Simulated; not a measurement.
# MnGe (P2_13): the volume at zero pressure, part 2 of 4

Aim: the volume at which the pressure of MnGe (P2_13) vanishes.

DFT r²SCAN, scalar-relativistic, plane waves, PAW.

## Step 3: Another level, run 2

The input, input.yaml:

```yaml
crystal:
  lattice:
    - [4.7552776894, 0.0, 0.0]
    - [0.0, 4.7552776894, 0.0]
    - [0.0, 0.0, 4.7552776894]
  atoms:
    - { symbol: Mn, position: [0.6365439263, 0.1365439263, 0.3634560737], spin: 3.5 }
    - { symbol: Mn, position: [0.1365439263, 0.3634560737, 0.6365439263], spin: 3.5 }
    - { symbol: Mn, position: [0.3634560737, 0.6365439263, 0.1365439263], spin: 3.5 }
    - { symbol: Mn, position: [0.8634560737, 0.8634560737, 0.8634560737], spin: 3.5 }
    - { symbol: Ge, position: [0.3429284799, 0.8429284799, 0.6570715201] }
    - { symbol: Ge, position: [0.8429284799, 0.6570715201, 0.3429284799] }
    - { symbol: Ge, position: [0.6570715201, 0.3429284799, 0.8429284799] }
    - { symbol: Ge, position: [0.1570715201, 0.1570715201, 0.1570715201] }
basis:
  ecutwfc: 500
  ecutrho_ratio: 4
kpoints:
  mp_grid: { grid: [8, 8, 8] }
hamiltonian:
  xc: r2scan
scf:
  occupations: { method: gaussian, width: 0.05 }
output:
  forces: true
  stress: true
  eigenvalues: true
  populations: true
magnetization:
  spin_polarized: true
relax:
  f_tol: 0.02
  max_steps: 40
```

Started as:

```
> dft run input.yaml --threads 4 --pin off --max-ram 10240MiB --backend cpu --events-out ev --progress --plain --runs-dir out
```

Standard output:

```text
Warning: output.stress: scf.convergence.dr2_threshold = 1e-7 eV (the SCF's general default) is looser than the 8e-10 eV advised for a printed stress (1e-10 eV for each atom of the cell: 8). What an SCF threshold leaves in a stress goes as its square root, and in the free energy as the threshold itself, and one threshold admits the most on a small cell: of the crystals measured, under no hybrid functional and no lock of the moments, on runs that ended without the residual-converged pass, on stresses that held no estimate of that error, the worst erred by over 100 MPa in a component at 1e-7 eV an atom and by under 5 at 1e-10. Every solve of this run answers to scf.convergence.dr2_threshold, and the tensor of one is reported: a single SCF on the reported geometry and on this run's grids (its basis.xc_grid and basis.ecutrho_ratio typed), with scf.convergence.dr2_threshold at 8e-10 eV or tighter, prints it and tightens no other solve. Else set scf.convergence.dr2_threshold to 8e-10 eV or tighter. The threshold is an SCF's pass mark: one that does not reach it within its budget of iterations ends unconverged, or closes short of it on a stop that the run arms, and scf.convergence.dr2_threshold's page says what that costs each kind of run
Warning: RAYON_NUM_THREADS=4 ignored (pool sized by the plan → 4); use --threads N
Engine: dft, aarch64-unknown-linux-gnu
Pseudopotentials: kind: paw
Pseudopotential: Mn, paw, valence charge 15, recommended cutoff 500 eV (meta_gga), Mn.paw
Pseudopotential: Ge, paw, valence charge 14, recommended cutoff 500 eV (meta_gga), Ge.paw
Functional definition: r2SCAN
  parameter k0 = 0.174
  parameter k1 = 0.065
  parameter a1 = 4.9479
  exchange = r2scan_x(k0 = k0, k1 = k1, a1 = a1)
  correlation = r2scan_c
Crystal: 8 atoms, lattice volume = 107.530 Å³
Basis set: ecut = 500 eV, 2777 PW (Γ), exchange–correlation on 144×144×144 points (64 copies of the dense FFT grid, shifted against one another)
Bands: 78, of which v1, the nominal top of the filled ones, is band 58 counted from 1 (57 counted from 0)
Symmetry: 12 space group operations
Space group: P213 (ITA 198), of the structure as read, at distance tolerance 4.8e-5 Å
Magnetic group: BNS 198.9 (UNI 1511), of the structure as read, at distance tolerance 4.8e-5 Å
k-points: 45 of 512 (time reversal used)
Non-local potential: Mn, projectors of the file, l = 0: 3, l = 1: 2, l = 2: 3, l = 3: 1
Non-local potential: Ge, projectors of the file, l = 0: 2, l = 1: 2, l = 2: 3, l = 3: 1
PAW form: soft (Blöchl's): semilocal exchange-correlation on the pseudo side does not see the compensation charge
PAW frozen core: Mn, regenerated for the run's functional (the file was generated under x = pbe(κ = 0.804, μ = 0.2195149727645171), c = pbe(β = 0.06672455060314922))
PAW frozen core: Ge, regenerated for the run's functional (the file was generated under x = pbe(κ = 0.804, μ = 0.2195149727645171), c = pbe(β = 0.06672455060314922))
PAW one-centre angular grid: Mn, 590 points (default); XC on 160 Gauss nodes
PAW one-centre angular grid: Ge, 590 points (default); XC on 160 Gauss nodes
Initial density: superposition of atomic densities (chi_scale 0.1, normalization cell)
Starting moments: Σ|m| = 14 μB on 4 of 8 sites
Initial wavefunctions: pseudopotential atomic-orbital guess
Functional: x = r2scan, c = r2scan; τ floored in thin density (d = 2e-4 eV/Å³)
iter 1 solved again at ethr=1.64e-3 eV; its pass at ethr=3.10e-3 eV (dr2=1.90e0 eV) is discarded
SCF iter   1: F=—  HF=-32824.692982 eV  |F-HF|=—  |Δ(HF+E_count)|=         —  Δρ=3.78e-2 (↑3.78e-2 ↓2.42e-2)  dr2=2.28e0  dr2_τ=2.83e-2  dr2_m=3.16e-1  M=11.043 μB ∫|m|=13.081 μB  β_m=1.00  ethr=1.64e-3  ⟨swp⟩=3.0  Hψ=33942  notcnv=0
Mixer restart at iter 1: flushing history
preconditioner: auto → Kerker (q_TF=auto, 2.763 Å⁻¹)  [metal: Δε(μ)=0.004 eV  Ē_g=18.696 eV  σ=0.050 eV  W_gap=0.05  n_scr=32 (ndim 8)  ℏωp=32.8 eV  f_vac=0.000  D(μ)=5.53/eV (n_scr^D=56)]
spin=Collinear: Kerker preconditioning applied to the charge; magnetization (m = ρ↑ − ρ↓) channel mixes plain (no charge-response kernel on spin).
SCF iter   2: F=—  HF=-32824.828106 eV  |F-HF|=—  |Δ(HF+E_count)|=   1.35e-1  Δρ=1.60e-2 (↑1.60e-2 ↓1.44e-2)  dr2=5.66e-1  dr2_τ=4.28e-3  dr2_m=6.76e-2  M=10.692 μB ∫|m|=13.536 μB  β_m=1.00  ethr=1.64e-3  ⟨swp⟩=3.2  Hψ=11750  notcnv=0  defer=658  κ⁻¹=1.0e0(r=1)
SCF iter   3: F=—  HF=-32825.880870 eV  |F-HF|=—  |Δ(HF+E_count)|=    1.05e0  Δρ=1.22e-2 (↑1.18e-2 ↓1.22e-2)  dr2=6.22e-1  dr2_τ=1.97e-3  dr2_m=1.51e-3  M=10.538 μB ∫|m|=13.516 μB  β_m=1.00  ethr=4.88e-4  ⟨swp⟩=2.0  Hψ=9097  notcnv=0  defer=776  κ⁻¹=5.1e-2(r=2)
SCF iter   4: F=—  HF=-32826.481897 eV  |F-HF|=—  |Δ(HF+E_count)|=   6.01e-1  Δρ=1.12e-2 (↑1.06e-2 ↓1.12e-2)  dr2=5.78e-1  dr2_τ=1.43e-3  dr2_m=9.97e-4  M=10.458 μB ∫|m|=13.433 μB  β_m=1.00  ethr=4.88e-4  ⟨swp⟩=2.0  Hψ=8014  notcnv=0  defer=776  κ⁻¹=1.4e-3(r=3)
SCF iter   5: F=—  HF=-32827.987807 eV  |F-HF|=—  |Δ(HF+E_count)|=    1.51e0  Δρ=4.86e-3 (↑4.86e-3 ↓4.76e-3)  dr2=1.61e-1  dr2_τ=1.03e-3  dr2_m=1.78e-3  M=9.959 μB ∫|m|=12.774 μB  β_m=1.00  ethr=4.88e-4  ⟨swp⟩=3.0  Hψ=13780  notcnv=0  defer=776  κ⁻¹=9.8e-5(r=4)
SCF iter   6: F=—  HF=-32828.001606 eV  |F-HF|=—  |Δ(HF+E_count)|=         —  Δρ=8.30e-3 (↑8.30e-3 ↓2.50e-3)  dr2=4.05e-2  dr2_τ=6.62e-4  dr2_m=2.07e-2  M=9.616 μB ∫|m|=12.412 μB  β_m=1.00  ethr=1.38e-4  ⟨swp⟩=2.1  Hψ=10786  notcnv=0  defer=806
Mixer restart at iter 6: flushing history
SCF iter   7: F=—  HF=-32828.016602 eV  |F-HF|=—  |Δ(HF+E_count)|=   1.50e-2  Δρ=3.37e-3 (↑3.37e-3 ↓2.74e-3)  dr2=2.41e-2  dr2_τ=4.18e-4  dr2_m=2.11e-4  M=9.599 μB ∫|m|=12.367 μB  β_m=1.00  ethr=3.49e-5  ⟨swp⟩=2.0  Hψ=8108  notcnv=0  defer=806  κ⁻¹=1.0e0(r=1)
SCF iter   8: F=—  HF=-32828.040862 eV  |F-HF|=—  |Δ(HF+E_count)|=   2.43e-2  Δρ=2.10e-3 (↑1.81e-3 ↓2.10e-3)  dr2=1.11e-2  dr2_τ=1.81e-4  dr2_m=3.43e-5  M=9.602 μB ∫|m|=12.357 μB  β_m=1.00  ethr=2.07e-5  ⟨swp⟩=2.4  Hψ=10812  notcnv=0  defer=806  κ⁻¹=8.6e-2(r=2)
SCF iter   9: F=—  HF=-32828.057426 eV  |F-HF|=—  |Δ(HF+E_count)|=   1.66e-2  Δρ=6.98e-4 (↑5.72e-4 ↓6.98e-4)  dr2=1.12e-3  dr2_τ=1.03e-5  dr2_m=9.35e-5  M=9.625 μB ∫|m|=12.377 μB  β_m=1.00  ethr=9.60e-6  ⟨swp⟩=2.0  Hψ=13230  notcnv=0  defer=806  κ⁻¹=1.6e-3(r=3)
SCF iter  10: F=—  HF=-32828.056953 eV  |F-HF|=—  |Δ(HF+E_count)|=   4.73e-4  Δρ=3.83e-4 (↑3.54e-4 ↓3.83e-4)  dr2=2.69e-4  dr2_τ=5.09e-6  dr2_m=1.85e-5  M=9.639 μB ∫|m|=12.405 μB  β_m=1.00  ethr=9.66e-7  ⟨swp⟩=2.0  Hψ=11340  notcnv=0  defer=806  κ⁻¹=8.1e-4(r=4)
SCF iter  11: F=—  HF=-32828.057894 eV  |F-HF|=—  |Δ(HF+E_count)|=   9.41e-4  Δρ=1.41e-4 (↑1.12e-4 ↓1.41e-4)  dr2=4.71e-5  dr2_τ=4.11e-7  dr2_m=2.36e-6  M=9.634 μB ∫|m|=12.399 μB  β_m=1.00  ethr=2.32e-7  ⟨swp⟩=2.0  Hψ=12905  notcnv=0  defer=806  κ⁻¹=1.5e-4(r=5)
SCF iter  12: F=—  HF=-32828.057915 eV  |F-HF|=—  |Δ(HF+E_count)|=   2.02e-5  Δρ=1.01e-4 (↑9.46e-5 ↓1.01e-4)  dr2=3.77e-5  dr2_τ=1.75e-7  dr2_m=1.80e-7  M=9.635 μB ∫|m|=12.398 μB  β_m=1.00  ethr=4.06e-8  ⟨swp⟩=2.0  Hψ=7639  notcnv=0  defer=806  κ⁻¹=7.6e-5(r=6)
SCF iter  13: F=-32828.057941 eV  HF=-32828.057936 eV  |F-HF|=4.83e-6  |Δ(HF+E_count)|=   2.18e-5  Δρ=3.72e-5 (↑3.72e-5 ↓3.22e-5)  dr2=1.69e-6  dr2_τ=2.46e-8  dr2_m=8.50e-7  M=9.631 μB ∫|m|=12.392 μB  ethr=8.62e-9  ⟨swp⟩=8.1  Hψ=32730  notcnv=0
SCF 1 converged in 13 iterations: F = -32828.057941 eV  dr2 = 1.69e-6
relax step   1: F+E_penalty+E_count = -32828.05794114 eV  Δ(F+E_penalty+E_count) = +0.000e0 eV  max|allowed force component| = 7.673e-2 eV/Å  Δτ_max = 0.0000 Å  (13 SCF iters, dr2 threshold 1.00e-5 eV, accepted)
[... 18 lines left out ...]
relax step   2: F+E_penalty+E_count = -32828.06090947 eV  Δ(F+E_penalty+E_count) = -2.968e-3 eV  max|allowed force component| = 3.240e-2 eV/Å  Δτ_max = 0.0076 Å  (11 SCF iters, accepted)
[... 13 lines left out ...]
relax step   3: F+E_penalty+E_count = -32828.06158487 eV  Δ(F+E_penalty+E_count) = -6.754e-4 eV  max|allowed force component| = 1.476e-4 eV/Å  Δτ_max = 0.0056 Å  (10 SCF iters, accepted)
iter 1 solved again at ethr=3.36e-12 eV; its pass at ethr=3.10e-3 eV (dr2=3.90e-9 eV) is discarded
SCF iter   1: F=—  HF=-32828.061585 eV  |F-HF|=—  |Δ(HF+E_count)|=         —  Δρ=2.13e-6 (↑1.79e-6 ↓2.13e-6)  dr2=1.07e-8  dr2_τ=8.27e-11  dr2_m=1.68e-10  M=9.679 μB ∫|m|=12.449 μB  β_m=1.00  ethr=3.36e-12  ⟨swp⟩=2.0  Hψ=24751  notcnv=0
preconditioner: auto → Kerker (q_TF=auto, 2.437 Å⁻¹)  [metal: Δε(μ)=0.032 eV  Ē_g=18.778 eV  σ=0.050 eV  W_gap=0.35  n_scr=26 (ndim 8)  ℏωp=32.8 eV  f_vac=0.000  D(μ)=3.48/eV (n_scr^D=26)]
spin=Collinear: Kerker preconditioning applied to the charge; magnetization (m = ρ↑ − ρ↓) channel mixes plain (no charge-response kernel on spin).
SCF iter   2: F=-32828.061585 eV  HF=-32828.061585 eV  |F-HF|=3.67e-8  |Δ(HF+E_count)|=   1.52e-8  Δρ=3.35e-6 (↑3.02e-6 ↓3.35e-6)  dr2=4.73e-8  dr2_τ=3.16e-10  dr2_m=6.86e-11  M=9.679 μB ∫|m|=12.449 μB  ethr=3.36e-12  ⟨swp⟩=2.0  Hψ=17538  notcnv=0
SCF 4 converged in 2 iterations: F = -32828.061585 eV  dr2 = 4.73e-8
an SCF from ferrimagnetic starting moments (3.50, -3.50, 3.50, 3.50, 0.00, 0.00, 0.00, 0.00 Bohr magnetons, atom by atom) was not made, so that it is not known whether that order lies lower: the deck asks for what bars it, or types moments that do (magnetization.spin_polarized, in the input reference, names some of the keys), or the run goes by scf.lower_state_search: light, the default, which as a rule tries one only behind a close that has lost an order of both signs, or on which an open d or half-filled 4f shell of a PAW file has lost a moment that was set nearer to Hund's than to what is left; or, under a Hubbard U, one that names an f shell that the input leaves bare beside given moments, or a larger moment for a shell of low spin that is given one. standard, with a start from the atoms, tries one behind each close (in a relaxation, ahead of its steps or at their end). To set out from that order, type those moments (crystal.atoms[].spin; where shells were raised to Hund's moment, beside crystal.symmetry.detect: false) under scf.lower_state_search: light. The bands of the close that named these starting moments, or of the one ahead of a search that led to it (under cold or Methfessel-Paxton smearing those of the Gaussian ahead of it) read a cost of +261.40 meV for the turn to them, carried on from a small turn (+261.40 by the pairs of d shells alone)
SCF converged after 2 iterations
Stability not checked: this state was not tested for a lower state beside it, because the mixer in use, unlike msr1, does not test its closes by its own steps (another_mixer; see scf.mixing.algorithm and scf.lower_state_search)
Magnetization: 9.6787 μB (62.8393 up, 53.1607 down)
Absolute magnetization: 12.4496 μB (∫|ρ↑−ρ↓|, with the PAW one-centre terms)
Spin contamination: 0.7245 ħ² per cell (⟨S²⟩ above its minimum at these occupations)
Per-site moments (μB) at R_I (Å): [(2.6839319551253418, 1.0038633936477241), (2.6839319551253435, 1.0038633936477241), (2.6839319551253435, 1.0038633936477241), (2.683931955125342, 1.0038633936477241), (-0.1642129727654933, 1.0038633936477241), (-0.16421297276549388, 1.0038633936477241), (-0.16421297276549376, 1.0038633936477241), (-0.16421297276549296, 1.0038633936477241)]
Free energy (F): -32828.061585 eV
Harris-Foulkes:  -32828.061585 eV  (|F-HF|=3.67e-8)
Internal energy: -32828.057229 eV  (E = F + TS)
E sigma→0 (E₀):  -32828.059407 eV
Entropy (-TS):   -0.004356 eV (-0.545 meV/atom)
Fermi energy:    16.297608 eV
--- Per-component energies (eV) ---
  E_band       = -1147.071430
  E_kinetic    = 1681.338781
  E_local      = -14792.204988  (includes V_loc(G=0)·N_el)
  E_nonlocal   = 2663.349159
  E_hartree    = 6372.944084
  E_xc         = -721.812595
  E_vxc        = -927.873515  (∫ρ·V_xc dr)
  E_paw        = -13387.711012  (= ΣΔE_a)
  E_vpaw       = -2577.672891  (= ΣTr[D̂ρ^β])
  E_aug_tail   = 0.000050  (compensation charges beyond the density's cutoff)
  E_vtau       = 60.122936  (kinetic-family band-sum trace: ∫τ·v_τ [+ j·A + Jᵃ·Aᵃ] dr)
  E_ewald      = -14638.485472
  E_core_change = -5.475236  (= ΣΔE_core)
  E_smearing   = -0.004356  (= −TS)
  E_closure    = -0.000000  (closes the sum)
  Σ components = -32828.061585   (vs F -32828.061585, Δ=0.00e0)
--- Forces (eV/Å), atoms counted from 1 ---
  atom   1  Mn     0.00015003     0.00015003    -0.00015003
  atom   2  Mn     0.00015003    -0.00015003     0.00015003
  atom   3  Mn    -0.00015003     0.00015003     0.00015003
  atom   4  Mn    -0.00015003    -0.00015003    -0.00015003
  atom   5  Ge     0.00003619     0.00003619    -0.00003619
  atom   6  Ge     0.00003619    -0.00003619     0.00003619
  atom   7  Ge    -0.00003619     0.00003619     0.00003619
  atom   8  Ge    -0.00003619    -0.00003619    -0.00003619
  max |Σ_I F_I| component: 4.51e-17 eV/Å
--- Stress (GPa, compression-positive) ---
        2.821977      -0.000000       0.000000
       -0.000000       2.821977       0.000000
        0.000000       0.000000       2.821977
  P = ⅓ Tr σ = 2.8220 GPa (28.220 kbar)
--- Band table (eV; the first three rows and the last of 90) ---
  k-point 0 ↑: bands = ["-67.6667", "-67.6538", "-67.6538", "-67.6538", "-35.2292", "-35.2292", "-35.2292", "-35.1828", "-35.1579", "-35.1579", "-35.1579", "-35.1171", "-35.1171", "-35.1003", "-35.1003", "-35.1003", "-9.0005", "-9.0005", "-9.0005", "-8.9726", "-8.9726", "-8.9726", "-8.9540", "-8.9540", "-8.9540", "-8.9360", "-8.9360", "-8.9343", "-8.9121", "-8.9121", "-8.9121", "-8.8944", "-8.8944", "-8.8867", "-8.8867", "-8.8867", "2.7535", "7.5304", "7.5304", "7.5304", "11.0834", "11.0834", "11.0834", "12.2367", "12.2367", "12.2367", "12.5301", "12.8973", "12.8973", "13.0382", "13.0382", "13.0382", "13.7351", "13.7351", "13.7351", "14.7022", "14.7022", "14.7968", "14.7968", "14.7968", "15.4224", "15.4224", "15.4224", "17.7012", "17.7012", "17.7012", "18.8652", "18.8652", "19.5571", "19.5571", "19.5571", "21.1020", "22.6866", "22.6866", "22.6866", "24.4471", "25.1045", "25.1045"]
[... 3 lines left out ...]
--- Relaxed structure (3 steps of the walk, 3 accepted, 0 SCFs on fresh bases) ---
  F+E_penalty+E_count = -32828.06158487 eV   max|allowed force component| = 1.476e-4 eV/Å
  atoms:
    - { symbol: Mn, position: [0.6381436352921885, 0.13814363529218845, 0.36185636470781163] }
    - { symbol: Mn, position: [0.13814363529218845, 0.36185636470781163, 0.6381436352921885] }
    - { symbol: Mn, position: [0.36185636470781163, 0.6381436352921885, 0.13814363529218845] }
    - { symbol: Mn, position: [0.8618563647078115, 0.8618563647078115, 0.8618563647078115] }
    - { symbol: Ge, position: [0.34267311669201606, 0.842673116692016, 0.6573268833079841] }
    - { symbol: Ge, position: [0.842673116692016, 0.6573268833079841, 0.34267311669201606] }
    - { symbol: Ge, position: [0.6573268833079841, 0.34267311669201606, 0.842673116692016] }
    - { symbol: Ge, position: [0.157326883307984, 0.157326883307984, 0.157326883307984] }
--- Löwdin populations: 8 sites ---
  site symbol       q [e]    m [muB]
     0     Mn     14.4376     2.8467
     1     Mn     14.4376     2.8467
     2     Mn     14.4376     2.8467
     3     Mn     14.4376     2.8467
     4     Ge     14.3845    -0.3832
     5     Ge     14.3845    -0.3832
     6     Ge     14.3845    -0.3832
     7     Ge     14.3845    -0.3832
  spilling = 0.006132 (of n_electrons = 116.000000)
```

Wall time 4 min (4 threads of Arm Neoverse V1, shared host); peak memory 1.4 GiB.

Relaxation path:

| step | energy from step 1 (meV/atom) | largest force component (eV/Å) |
| --- | --- | --- |
| 1 | 0.0 | 0.077 |
| 2 | -0.4 | 0.032 |
| 3 | -0.5 | 0.000 |

Step 1 is the start.

In short: volume 13.441 Å³/atom, pressure 2.82 GPa, metallic, moments in the atoms' spheres Mn 2.68; Ge -0.16 μB.

(Continued in part 3 of 4.)
